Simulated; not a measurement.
**AsH₂+ (triplet): the correlation ladder at scale of all distances = 0.874, cc-pVDZ**

Aim: climb from Hartree-Fock through coupled cluster and multireference methods for AsH₂+ (triplet) at one geometry and basis, and see what each rung misses.

Program: an electronic-structure code, Gaussian basis. Level of theory: cc-pVDZ, core rule «outside noble gas», up to 14 orbitals frozen. These are calculated values, not measurements.

The runs, in order: UHF; CCSD(T) on ROHF; CCSD(T) on UHF; BCCD(T) on ROHF; CISD; CCSDT(Q) on ROHF; CCSDT(Q) on UHF; CISDTQ; CASSCF and MRCISD+Q, 4 electrons in 4 orbitals; CASSCF and NEVPT2, 4 electrons in 4 orbitals; CASSCF and MRCISD+Q, 6 electrons in 6 orbitals; CASSCF and NEVPT4(SD), 6 electrons in 6 orbitals; CASSCF and NEVPT2, 6 electrons in 6 orbitals; Full CI.

15 further runs of the same task are left out: 9 that didn't finish, 6 set aside as unsound or not needed.

**1. The geometry**

The geometry derives from a PBE0/def2-TZVP stationary point (not a proven minimum). All distances are scaled together. No spin-orbit coupling is included. The filled d shell of As may be among the frozen orbitals whatever the setting's name suggests; the logs give the count.

3 atoms, charge 1, spin multiplicity 3.

Atoms are counted from 1 here; the program's logs count them from 0.

Bond lengths: As1–H2 1.321 Å, As1–H3 1.321 Å. Angles: H2–As1–H3 122.3°.

Coordinates:

```xyz
3
AsH2
As    0.0000   -0.0167    0.0000
H     0.0000    0.6204   -1.1572
H     0.0000    0.6204    1.1572
```

In the tables R marks a restricted open-shell determinant and U an unrestricted one; 'pair' is the active space of 4 electrons in 4 orbitals; 'valence' is the active space of 6 electrons in 6 orbitals; energies count from the table's Hartree-Fock row.

**2. UHF**

in.yaml reads:

```yaml
crystal:
  periodic: [false, false, false]
  atoms:
    - {symbol: As, position_ang: [0.000000, -0.016692, 0.000000]}
    - {symbol: H, position_ang: [0.000000, 0.620362, -1.157186]}
    - {symbol: H, position_ang: [0.000000, 0.620362, 1.157186]}
basis:
  gaussian: {orbitals: cc-pVDZ}
total_charge: 1
magnetization: {spin_polarized: true, initial_magnetization: 2}
hamiltonian: {xc: hf}
output: {orbitals: {seedname: orbitals}}
```

Started as:

```sh
$ dft run in.yaml --threads 1 --pin off --events-out ev --progress --plain --max-ram 2393MiB
```

Output:

```text
Functional definition: HF
  name "HF"
  cite "Fock, Z. Phys. 61, 126 (1930) doi:10.1007/BF01340294"
  parent pbe
  exchange = exact_x
  correlation = 0
415 factors; integrals over basis functions are off by at most 1.1e-3 eV
mean field evaluation 1: about -60815.3655 eV, gradient 7.0e0 eV
mean field evaluation 2: about -60815.3688 eV, gradient 7.0e0 eV
mean field evaluation 4: about -60815.8630 eV, gradient 6.2e-1 eV
mean field evaluation 8: about -60815.8699 eV, gradient 2.9e-3 eV
mean field -60815.86993325 eV, -2234.9419975697 hartree, gradient 2.0e-5 eV, S^2 2.006743; 0 other end points of the search recorded, 0 dependent functions left out
reference -60815.86993325 eV, -2234.9419975697 hartree; 18, 16 occupied and 19, 21 virtual orbitals, 415 factors
Total energy: -60815.86993325 eV, -2234.9419975697 hartree
```

Wall time 0.27 s (1 thread of Intel Xeon 6975P-C, shared host).

From the report: ⟨S²⟩ of the determinant 2.007 (pure triplet: 2.00).

**3. CCSD(T) on ROHF**

Edit in.yaml of step 2 so:

```diff
@@ -9,4 +9,3 @@
 total_charge: 1
-magnetization: {spin_polarized: true, initial_magnetization: 2}
-hamiltonian: {xc: hf}
-output: {orbitals: {seedname: orbitals}}
+magnetization: {spin_polarized: false, initial_magnetization: 2}
+correlation: {method: ccsd_t, electrons: outside_noble_gas}
```

Launched as before.

Output, cut to the lines that bear on the results:

```text
Functional definition: HF
  name "HF"
  cite "Fock, Z. Phys. 61, 126 (1930) doi:10.1007/BF01340294"
  parent pbe
[...]
415 factors; integrals over basis functions are off by at most 1.1e-3 eV
[...]
mean field -60815.79151646 eV, -2234.9391158060 hartree, gradient 1.8e-6 eV, S^2 2.000000; 0 other end points of the search recorded, 0 dependent functions left out
14 core orbitals not correlated: weight in the atoms' cores, before any rotation towards them, 1.000 or more for the frozen orbitals, at most 0.000 for the correlated occupied ones
reference -60815.79151646 eV, -2234.9391158060 hartree; 4, 2 occupied and 19, 21 virtual orbitals, 415 factors
second order -1.96759000 eV of doubles, -0.04130149 eV of singles
cycle   1  -2.40063712 eV  change   -3.9e-1 eV  update   4.3e-2
[...]
cycle   9  -2.54031286 eV  change   -1.0e-6 eV  update   1.5e-6
perturbative correction -0.04257163 eV, -0.0015644784 hartree
Total energy: -60818.37440095 eV, -2235.0340350602 hartree
```

Run time: 0.45 s. Hardware: 1 thread of Intel Xeon 6975P-C, shared host.

From the report: correlation -2.5829 eV; T1 0.017; largest double amplitude 0.04.

**4. CCSD(T) on UHF**

Edit in.yaml of step 3 so:

```diff
@@ -9,3 +9,3 @@
 total_charge: 1
-magnetization: {spin_polarized: false, initial_magnetization: 2}
+magnetization: {spin_polarized: true, initial_magnetization: 2}
 correlation: {method: ccsd_t, electrons: outside_noble_gas}
```

Launched as before.

Output, cut to the lines that bear on the results:

```text
Functional definition: HF
  name "HF"
  cite "Fock, Z. Phys. 61, 126 (1930) doi:10.1007/BF01340294"
  parent pbe
[...]
415 factors; integrals over basis functions are off by at most 1.1e-3 eV
[...]
mean field -60815.86993325 eV, -2234.9419975697 hartree, gradient 3.6e-6 eV, S^2 2.006743; 0 other end points of the search recorded, 0 dependent functions left out
14 core orbitals not correlated: weight in the atoms' cores, before any rotation towards them, 1.000 or more for the frozen orbitals, at most 0.000 for the correlated occupied ones
reference -60815.86993325 eV, -2234.9419975697 hartree; 4, 2 occupied and 19, 21 virtual orbitals, 415 factors
second order -1.94458191 eV of doubles, -0.00000000 eV of singles
cycle   1  -2.33143965 eV  change   -3.9e-1 eV  update   4.3e-2
[...]
cycle   9  -2.47402418 eV  change   -3.5e-7 eV  update   1.7e-6
perturbative correction -0.04182684 eV, -0.0015371081 hartree
Total energy: -60818.38578427 eV, -2235.0344533893 hartree
```

It took 0.42 s on 1 thread of Intel Xeon 6975P-C, shared host.

From the report: ⟨S²⟩ of the determinant 2.007 (pure triplet: 2.00); correlation -2.5159 eV; T1 0.011; largest double amplitude 0.04.

**5. BCCD(T) on ROHF**

Edit in.yaml of step 4 so:

```diff
@@ -9,3 +9,3 @@
 total_charge: 1
-magnetization: {spin_polarized: true, initial_magnetization: 2}
-correlation: {method: ccsd_t, electrons: outside_noble_gas}
+magnetization: {spin_polarized: false, initial_magnetization: 2}
+correlation: {method: bccd_t, electrons: outside_noble_gas}
```

Same command.

Output, cut to the lines that bear on the results:

```text
Functional definition: HF
  name "HF"
  cite "Fock, Z. Phys. 61, 126 (1930) doi:10.1007/BF01340294"
  parent pbe
[...]
415 factors; integrals over basis functions are off by at most 1.1e-3 eV
[...]
mean field -60815.79151646 eV, -2234.9391158060 hartree, gradient 1.8e-6 eV, S^2 2.000000; 0 other end points of the search recorded, 0 dependent functions left out
14 core orbitals not correlated: weight in the atoms' cores, before any rotation towards them, 1.000 or more for the frozen orbitals, at most 0.000 for the correlated occupied ones
reference -60815.79151646 eV, -2234.9391158060 hartree; 4, 2 occupied and 19, 21 virtual orbitals, 415 factors
second order -1.96759000 eV of doubles, -0.04130149 eV of singles
cycle   1  -2.40825688 eV  change   -4.0e-1 eV  update   4.3e-2
[...]
cycle   9  -2.53943885 eV  change   -1.8e-6 eV  update   1.3e-6
perturbative correction -0.04350603 eV, -0.0015988171 hartree
Total energy: -60818.37446134 eV, -2235.0340372795 hartree
```

It took 0.54 s on 1 thread of Intel Xeon 6975P-C, shared host.

From the report: correlation -2.5829 eV; largest double amplitude 0.04.

**6. CISD**

Edit in.yaml of step 5 so:

```diff
@@ -10,2 +10,2 @@
 magnetization: {spin_polarized: false, initial_magnetization: 2}
-correlation: {method: bccd_t, electrons: outside_noble_gas}
+correlation: {active_space: {ras: {orbitals: [2, 2, 19], electrons: 6, max_holes: 2, max_particles: 2}, fixed_orbitals: true}}
```

Launched as before.

Output:

```text
Functional definition: HF
  name "HF"
  cite "Fock, Z. Phys. 61, 126 (1930) doi:10.1007/BF01340294"
  parent pbe
  exchange = exact_x
  correlation = 0
415 factors; integrals over basis functions are off by at most 1.1e-3 eV
mean field evaluation 1: about -60815.3242 eV, gradient 8.0e0 eV
mean field evaluation 2: about -60815.3270 eV, gradient 8.0e0 eV
mean field evaluation 4: about -60815.7886 eV, gradient 4.5e-1 eV
mean field evaluation 8: about -60815.7915 eV, gradient 5.6e-6 eV
mean field -60815.79151646 eV, -2234.9391158060 hartree, gradient 1.8e-6 eV, S^2 2.000000; 0 other end points of the search recorded, 0 dependent functions left out
reference -60815.79151646 eV, -2234.9391158060 hartree; 18, 16 occupied and 19, 21 virtual orbitals, 415 factors
state -60818.28740853 eV, -2235.0308381477 hartree
Total energy: -60818.28740853 eV, -2235.0308381477 hartree
```

Wall time 0.51 s (1 thread of Intel Xeon 6975P-C, shared host).

From the report: 3,774 determinants.

**7. CCSDT(Q) on ROHF**

Edit in.yaml of step 6 so:

```diff
@@ -10,2 +10,2 @@
 magnetization: {spin_polarized: false, initial_magnetization: 2}
-correlation: {active_space: {ras: {orbitals: [2, 2, 19], electrons: 6, max_holes: 2, max_particles: 2}, fixed_orbitals: true}}
+correlation: {method: ccsdt_q, electrons: outside_noble_gas}
```

The command is unchanged.

Output, cut to the lines that bear on the results:

```text
Functional definition: HF
  name "HF"
  cite "Fock, Z. Phys. 61, 126 (1930) doi:10.1007/BF01340294"
  parent pbe
[...]
710 factors; integrals over basis functions are off by at most 1.9e-7 eV
[...]
mean field -60815.79159128 eV, -2234.9391185555 hartree, gradient 2.2e-6 eV, S^2 2.000000; 0 other end points of the search recorded, 0 dependent functions left out
14 core orbitals not correlated: weight in the atoms' cores, before any rotation towards them, 1.000 or more for the frozen orbitals, at most 0.000 for the correlated occupied ones
reference -60815.79159128 eV, -2234.9391185555 hartree; 4, 2 occupied and 19, 21 virtual orbitals, 710 factors
second order -1.96760353 eV of doubles, -0.04130147 eV of singles
cycle   1  -2.40064011 eV  change   -3.9e-1 eV  update   4.6e-2
[...]
cycle  11  -2.59437125 eV  change   -2.1e-7 eV  update   5.0e-7
perturbative correction -0.00064793 eV, -0.0000238111 hartree
Total energy: -60818.38661047 eV, -2235.0344837517 hartree
```

Run time: 2 s. Hardware: 1 thread of Intel Xeon 6975P-C, shared host.

From the report: correlation -2.5950 eV; T1 0.017; largest double amplitude 0.04.

**8. CCSDT(Q) on UHF**

Edit in.yaml of step 7 so:

```diff
@@ -9,3 +9,3 @@
 total_charge: 1
-magnetization: {spin_polarized: false, initial_magnetization: 2}
+magnetization: {spin_polarized: true, initial_magnetization: 2}
 correlation: {method: ccsdt_q, electrons: outside_noble_gas}
```

The command is unchanged.

Output:

```text
Functional definition: HF
  name "HF"
  cite "Fock, Z. Phys. 61, 126 (1930) doi:10.1007/BF01340294"
  parent pbe
  exchange = exact_x
  correlation = 0
710 factors; integrals over basis functions are off by at most 1.9e-7 eV
mean field evaluation 1: about -60815.3674 eV, gradient 7.0e0 eV
mean field evaluation 2: about -60815.3690 eV, gradient 7.0e0 eV
mean field evaluation 4: about -60815.8630 eV, gradient 6.2e-1 eV
mean field evaluation 8: about -60815.8700 eV, gradient 2.0e-3 eV
mean field evaluation 16: about -60815.8700 eV, gradient 4.2e-6 eV
mean field -60815.87000807 eV, -2234.9420003192 hartree, gradient 4.2e-6 eV, S^2 2.006743; 0 other end points of the search recorded, 0 dependent functions left out
14 core orbitals not correlated: weight in the atoms' cores, before any rotation towards them, 1.000 or more for the frozen orbitals, at most 0.000 for the correlated occupied ones
reference -60815.87000807 eV, -2234.9420003192 hartree; 4, 2 occupied and 19, 21 virtual orbitals, 710 factors
second order -1.94459529 eV of doubles, -0.00000000 eV of singles
cycle   1  -2.33144254 eV  change   -3.9e-1 eV  update   4.5e-2
cycle   2  -2.51404576 eV  change   -1.8e-1 eV  update   1.9e-2
cycle   3  -2.52594568 eV  change   -1.2e-2 eV  update   5.5e-3
cycle   4  -2.52792900 eV  change   -2.0e-3 eV  update   1.9e-3
cycle   5  -2.52710118 eV  change    8.3e-4 eV  update   6.4e-4
cycle   6  -2.52713125 eV  change   -3.0e-5 eV  update   1.6e-4
cycle   7  -2.52725327 eV  change   -1.2e-4 eV  update   5.4e-5
cycle   8  -2.52724288 eV  change    1.0e-5 eV  update   1.7e-5
cycle   9  -2.52723249 eV  change    1.0e-5 eV  update   5.4e-6
cycle  10  -2.52723497 eV  change   -2.5e-6 eV  update   1.6e-6
cycle  11  -2.52723529 eV  change   -3.1e-7 eV  update   5.7e-7
perturbative correction -0.00063366 eV, -0.0000232864 hartree
Total energy: -60818.39787701 eV, -2235.0348977894 hartree
```

Run time: 1.9 s. Hardware: 1 thread of Intel Xeon 6975P-C, shared host.

From the report: ⟨S²⟩ of the determinant 2.007 (pure triplet: 2.00); correlation -2.5279 eV; T1 0.011; largest double amplitude 0.04.

**9. CISDTQ**

Edit in.yaml of step 8 so:

```diff
@@ -9,3 +9,3 @@
 total_charge: 1
-magnetization: {spin_polarized: true, initial_magnetization: 2}
-correlation: {method: ccsdt_q, electrons: outside_noble_gas}
+magnetization: {spin_polarized: false, initial_magnetization: 2}
+correlation: {active_space: {ras: {orbitals: [2, 2, 19], electrons: 6, max_holes: 4, max_particles: 4}, fixed_orbitals: true}}
```

Same command.

Output:

```text
Functional definition: HF
  name "HF"
  cite "Fock, Z. Phys. 61, 126 (1930) doi:10.1007/BF01340294"
  parent pbe
  exchange = exact_x
  correlation = 0
415 factors; integrals over basis functions are off by at most 1.1e-3 eV
mean field evaluation 1: about -60815.3242 eV, gradient 8.0e0 eV
mean field evaluation 2: about -60815.3270 eV, gradient 8.0e0 eV
mean field evaluation 4: about -60815.7886 eV, gradient 4.5e-1 eV
mean field evaluation 8: about -60815.7915 eV, gradient 5.6e-6 eV
mean field -60815.79151646 eV, -2234.9391158060 hartree, gradient 1.8e-6 eV, S^2 2.000000; 0 other end points of the search recorded, 0 dependent functions left out
reference -60815.79151646 eV, -2234.9391158060 hartree; 18, 16 occupied and 19, 21 virtual orbitals, 415 factors
state -60818.38544358 eV, -2235.0344408693 hartree
Total energy: -60818.38544358 eV, -2235.0344408693 hartree
```

Wall time 1.1 s (1 thread of Intel Xeon 6975P-C, shared host).

From the report: 217,160 determinants.

**10. CASSCF and MRCISD+Q, 4 electrons in 4 orbitals**

Edit in.yaml of step 9 so:

```diff
@@ -10,2 +10,2 @@
 magnetization: {spin_polarized: false, initial_magnetization: 2}
-correlation: {active_space: {ras: {orbitals: [2, 2, 19], electrons: 6, max_holes: 4, max_particles: 4}, fixed_orbitals: true}}
+correlation: {method: fic_mrcisd_q, electrons: outside_noble_gas, active_space: {window: {electrons: 4, orbitals: 4}}}
```

The command is unchanged.

Output, cut to the lines that bear on the results:

```text
Functional definition: HF
  name "HF"
  cite "Fock, Z. Phys. 61, 126 (1930) doi:10.1007/BF01340294"
  parent pbe
[...]
415 factors; integrals over basis functions are off by at most 1.1e-3 eV
[...]
mean field -60815.79151646 eV, -2234.9391158060 hartree, gradient 1.8e-6 eV, S^2 2.000000; 0 other end points of the search recorded, 0 dependent functions left out
reference -60815.79151646 eV, -2234.9391158060 hartree; 18, 16 occupied and 19, 21 virtual orbitals, 415 factors
state -60816.16242070 eV, -2234.9527462853 hartree
contracted CI cycle   1: correlation 0.00000000 eV, 0.0000000000 hartree, residual 1.12e1 eV
contracted CI cycle   2: correlation -2.05281919 eV, -0.0754397137 hartree, residual 2.08e0 eV
contracted CI cycle   3: correlation -2.13532202 eV, -0.0784716368 hartree, residual 5.58e-1 eV
contracted CI cycle   4: correlation -2.14094295 eV, -0.0786782024 hartree, residual 1.57e-1 eV
contracted CI cycle   5: correlation -2.14142323 eV, -0.0786958521 hartree, residual 4.92e-2 eV
contracted CI cycle   6: correlation -2.14147152 eV, -0.0786976268 hartree, residual 1.59e-2 eV
contracted CI cycle   7: correlation -2.14147656 eV, -0.0786978119 hartree, residual 5.74e-3 eV
contracted CI cycle   8: correlation -2.14147718 eV, -0.0786978348 hartree, residual 2.14e-3 eV
contracted CI cycle   9: correlation -2.14147726 eV, -0.0786978378 hartree, residual 6.48e-4 eV
state -60816.16242070 eV, -2234.9527462853 hartree; corrected -60818.39756977 eV, -2235.0348864987 hartree
Total energy: -60818.39756977 eV, -2235.0348864987 hartree
```

Wall time 0.99 s (1 thread of Intel Xeon 6975P-C, shared host).

From the report: 18 determinants; active occupations 1.98, 1.00, 1.00, 0.02.

**11. CASSCF and NEVPT2, 4 electrons in 4 orbitals**

Edit in.yaml of step 10 so:

```diff
@@ -10,2 +10,2 @@
 magnetization: {spin_polarized: false, initial_magnetization: 2}
-correlation: {method: fic_mrcisd_q, electrons: outside_noble_gas, active_space: {window: {electrons: 4, orbitals: 4}}}
+correlation: {method: sc_nevpt2, electrons: outside_noble_gas, active_space: {window: {electrons: 4, orbitals: 4}}}
```

Same command.

Output:

```text
Functional definition: HF
  name "HF"
  cite "Fock, Z. Phys. 61, 126 (1930) doi:10.1007/BF01340294"
  parent pbe
  exchange = exact_x
  correlation = 0
415 factors; integrals over basis functions are off by at most 1.1e-3 eV
mean field evaluation 1: about -60815.3242 eV, gradient 8.0e0 eV
mean field evaluation 2: about -60815.3270 eV, gradient 8.0e0 eV
mean field evaluation 4: about -60815.7886 eV, gradient 4.5e-1 eV
mean field evaluation 8: about -60815.7915 eV, gradient 5.6e-6 eV
mean field -60815.79151646 eV, -2234.9391158060 hartree, gradient 1.8e-6 eV, S^2 2.000000; 0 other end points of the search recorded, 0 dependent functions left out
reference -60815.79151646 eV, -2234.9391158060 hartree; 18, 16 occupied and 19, 21 virtual orbitals, 415 factors
state -60816.16242070 eV, -2234.9527462853 hartree
state -60816.16242070 eV, -2234.9527462853 hartree; corrected -60817.79977634 eV, -2235.0129179951 hartree
Total energy: -60817.79977634 eV, -2235.0129179951 hartree
```

Wall time 0.81 s (1 thread of Intel Xeon 6975P-C, shared host).

From the report: 18 determinants; active occupations 1.98, 1.00, 1.00, 0.02.

**12. CASSCF and MRCISD+Q, 6 electrons in 6 orbitals**

Edit in.yaml of step 11 so:

```diff
@@ -10,2 +10,2 @@
 magnetization: {spin_polarized: false, initial_magnetization: 2}
-correlation: {method: sc_nevpt2, electrons: outside_noble_gas, active_space: {window: {electrons: 4, orbitals: 4}}}
+correlation: {method: fic_mrcisd_q, electrons: outside_noble_gas, active_space: {window: {electrons: 6, orbitals: 6}, shells: [{species: As, l: s, shell: 4}, {species: As, l: p, shell: 4}, {species: H, l: s, shell: 1}]}}
```

Same command.

Output, cut to the lines that bear on the results:

```text
Functional definition: HF
  name "HF"
  cite "Fock, Z. Phys. 61, 126 (1930) doi:10.1007/BF01340294"
  parent pbe
[...]
710 factors; integrals over basis functions are off by at most 1.9e-7 eV
[...]
mean field -60815.79159128 eV, -2234.9391185555 hartree, gradient 2.2e-6 eV, S^2 2.000000; 0 other end points of the search recorded, 0 dependent functions left out
reference -60815.79159128 eV, -2234.9391185555 hartree; 18, 16 occupied and 19, 21 virtual orbitals, 710 factors
state -60816.60020756 eV, -2234.9688346556 hartree
contracted CI cycle   1: correlation 0.00000000 eV, 0.0000000000 hartree, residual 1.02e1 eV
contracted CI cycle   2: correlation -1.67001534 eV, -0.0613719318 hartree, residual 2.00e0 eV
contracted CI cycle   3: correlation -1.72768927 eV, -0.0634914094 hartree, residual 3.72e-1 eV
contracted CI cycle   4: correlation -1.72970051 eV, -0.0635653213 hartree, residual 8.43e-2 eV
contracted CI cycle   5: correlation -1.72980435 eV, -0.0635691372 hartree, residual 1.81e-2 eV
contracted CI cycle   6: correlation -1.72980959 eV, -0.0635693300 hartree, residual 4.29e-3 eV
contracted CI cycle   7: correlation -1.72980987 eV, -0.0635693404 hartree, residual 9.75e-4 eV
state -60816.60020756 eV, -2234.9688346556 hartree; corrected -60818.38676724 eV, -2235.0344895130 hartree
Total energy: -60818.38676724 eV, -2235.0344895130 hartree
Checks for a lower state left out: starts, orbital_swaps
```

Wall time 0.9 s (1 thread of Intel Xeon 6975P-C, shared host).

From the report: 104 determinants; active occupations 1.99, 1.98, 1.00, 1.00, 0.02, 0.01.

**13. CASSCF and NEVPT4(SD), 6 electrons in 6 orbitals**

in.yaml reads:

```yaml
crystal:
  periodic: [false, false, false]
  atoms:
    - {symbol: As, position_ang: [0.000000, -0.016692, 0.000000]}
    - {symbol: H, position_ang: [0.000000, 0.620362, -1.157186]}
    - {symbol: H, position_ang: [0.000000, 0.620362, 1.157186]}
basis:
  gaussian: {orbitals: cc-pVDZ}
total_charge: 1
magnetization: {spin_polarized: false, initial_magnetization: 2}
correlation: {method: fic_nevpt4_sd, electrons: outside_noble_gas, active_space: {window: {electrons: 6, orbitals: 6}, shells: [{species: As, l: s, shell: 4}, {species: As, l: p, shell: 4}, {species: H, l: s, shell: 1}]}}
```

Same command.

Output:

```text
Functional definition: HF
  name "HF"
  cite "Fock, Z. Phys. 61, 126 (1930) doi:10.1007/BF01340294"
  parent pbe
  exchange = exact_x
  correlation = 0
710 factors; integrals over basis functions are off by at most 1.9e-7 eV
mean field evaluation 1: about -60815.3260 eV, gradient 8.0e0 eV
mean field evaluation 2: about -60815.3273 eV, gradient 8.0e0 eV
mean field evaluation 4: about -60815.7889 eV, gradient 4.5e-1 eV
mean field evaluation 8: about -60815.7916 eV, gradient 5.1e-6 eV
mean field -60815.79159128 eV, -2234.9391185555 hartree, gradient 2.2e-6 eV, S^2 2.000000; 0 other end points of the search recorded, 0 dependent functions left out
reference -60815.79159128 eV, -2234.9391185555 hartree; 18, 16 occupied and 19, 21 virtual orbitals, 710 factors
state -60816.60020756 eV, -2234.9688346556 hartree
state -60816.60020756 eV, -2234.9688346556 hartree; corrected -60818.33244710 eV, -2235.0324932845 hartree
Total energy: -60818.33244710 eV, -2235.0324932845 hartree
Checks for a lower state left out: starts, orbital_swaps
```

Wall time 0.87 s (1 thread of Intel Xeon 6975P-C, shared host).

From the report: 104 determinants; active occupations 1.99, 1.98, 1.00, 1.00, 0.02, 0.01.

[end of part 1 of 2]
